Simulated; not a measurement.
**TaC5: a trial structure relaxed**

Where does this trial cell of TaC5 go when cell and atoms are let free?

Method: DFT PBE, scalar-relativistic, plane waves, PAW.

### 1 The system as given

Symmetry: F-43m, No. 216, cubic system. The conventional cell has a = 6.713 Å, b = 6.713 Å, c = 6.713 Å, α = 90.00°, β = 90.00°, γ = 90.00°. Ta (site symmetry -43m) has 16 C at 2.78 to 2.91 Å in its first shell of neighbours. Around C (site symmetry 3m) lie 9 C at 2.36 to 2.78 Å and 3 Ta at 2.78 Å. C (site symmetry -43m) is surrounded by 12 C at 2.78 Å and 4 Ta at 2.91 Å.

As a file:

```
Ta C
1.0
     0.00000    3.35658    3.35658
     3.35658    0.00000    3.35658
     3.35658    3.35658    0.00000
Ta C
1 5
Direct
  0.00000 0.00000 0.00000
  0.37580 0.87259 0.37580
  0.37580 0.37580 0.37580
  0.75000 0.75000 0.75000
  0.87259 0.37580 0.37580
  0.37580 0.37580 0.87259
```

The cell is invented: species swapped into a database cell of LuCu5 (F-43m, No. 216), with Ta on the Lu sites and C on the Cu sites. The dimensions are guesses.

### 2 Probe: one point on a coarse mesh

File input.yaml:

```yaml
crystal:
  lattice:
    - [0.0, 3.35658465, 3.35658465]
    - [3.35658465, 0.0, 3.35658465]
    - [3.35658465, 3.35658465, 0.0]
  atoms:
    - { symbol: Ta, position: [0.0, 0.0, 0.0] }
    - { symbol: C, position: [0.3758018, 0.87259459, 0.3758018] }
    - { symbol: C, position: [0.3758018, 0.3758018, 0.3758018] }
    - { symbol: C, position: [0.75, 0.75, 0.75] }
    - { symbol: C, position: [0.87259459, 0.3758018, 0.3758018] }
    - { symbol: C, position: [0.3758018, 0.3758018, 0.87259459] }
basis:
  ecutwfc: 420
kpoints:
  mp_grid: { grid: [4, 4, 4] }
hamiltonian:
  xc: pbe
scf:
  occupations: { method: gaussian, width: 0.1 }
  lower_state_search: "off"
output:
  forces: true
  stress: true
  eigenvalues: true
```

Command:

```bash
> dft run input.yaml --threads 1 --pin off --max-ram 2560MiB --backend cpu --events-out ev --progress --plain --runs-dir out
```

Log (excerpt; [...] marks lines left out):

```text
[...]
SCF converged after 6 iterations
Free energy (F): -11164.564498 eV
[...]
E sigma→0 (E₀):  -11164.534883 eV
Entropy (-TS):   -0.059230 eV (-9.872 meV/atom)
Fermi energy:    8.037518 eV
[...]
--- Forces (eV/Å), atoms counted from 1 ---
  atom   1  Ta    -0.00000000    -0.00000000     0.00000000
  atom   2  C     -0.27742783     0.27742783    -0.27742783
  atom   3  C      0.27742783     0.27742783     0.27742783
  atom   4  C      0.00000000    -0.00000000     0.00000000
  atom   5  C      0.27742783    -0.27742783    -0.27742783
  atom   6  C     -0.27742783    -0.27742783     0.27742783
[...]
--- Stress (GPa, compression-positive) ---
      -39.854381       0.000000       0.000000
        0.000000     -39.854381      -0.000000
        0.000000      -0.000000     -39.854381
  P = ⅓ Tr σ = -39.8544 GPa (-398.544 kbar)
--- Band table (eV; the first three rows and the last of 8) ---
  k-point 0: bands = ["-61.2577", "-27.5438", "-27.5438", "-27.5438", "-5.5056", "0.2699", "0.8511", "0.8511", "0.8511", "2.7261", "3.8338", "3.8338", "3.8338", "5.0301", "5.0301", "8.2425", "8.2425", "8.2425", "11.0968", "11.0968", "11.0968", "11.7848", "11.7848"]
[...]
```

Wall time 5.9 s (1 thread of Intel Xeon at 2.50GHz (Skylake/Cascade Lake), shared host); peak memory 0.31 GiB.

The probe gives pressure -39.9 GPa, largest force 0.48 eV/Å, gap on this mesh none (metal). A guess like this is first relaxed loosely on the coarse mesh.

(Part 1 of 3 ends here.)
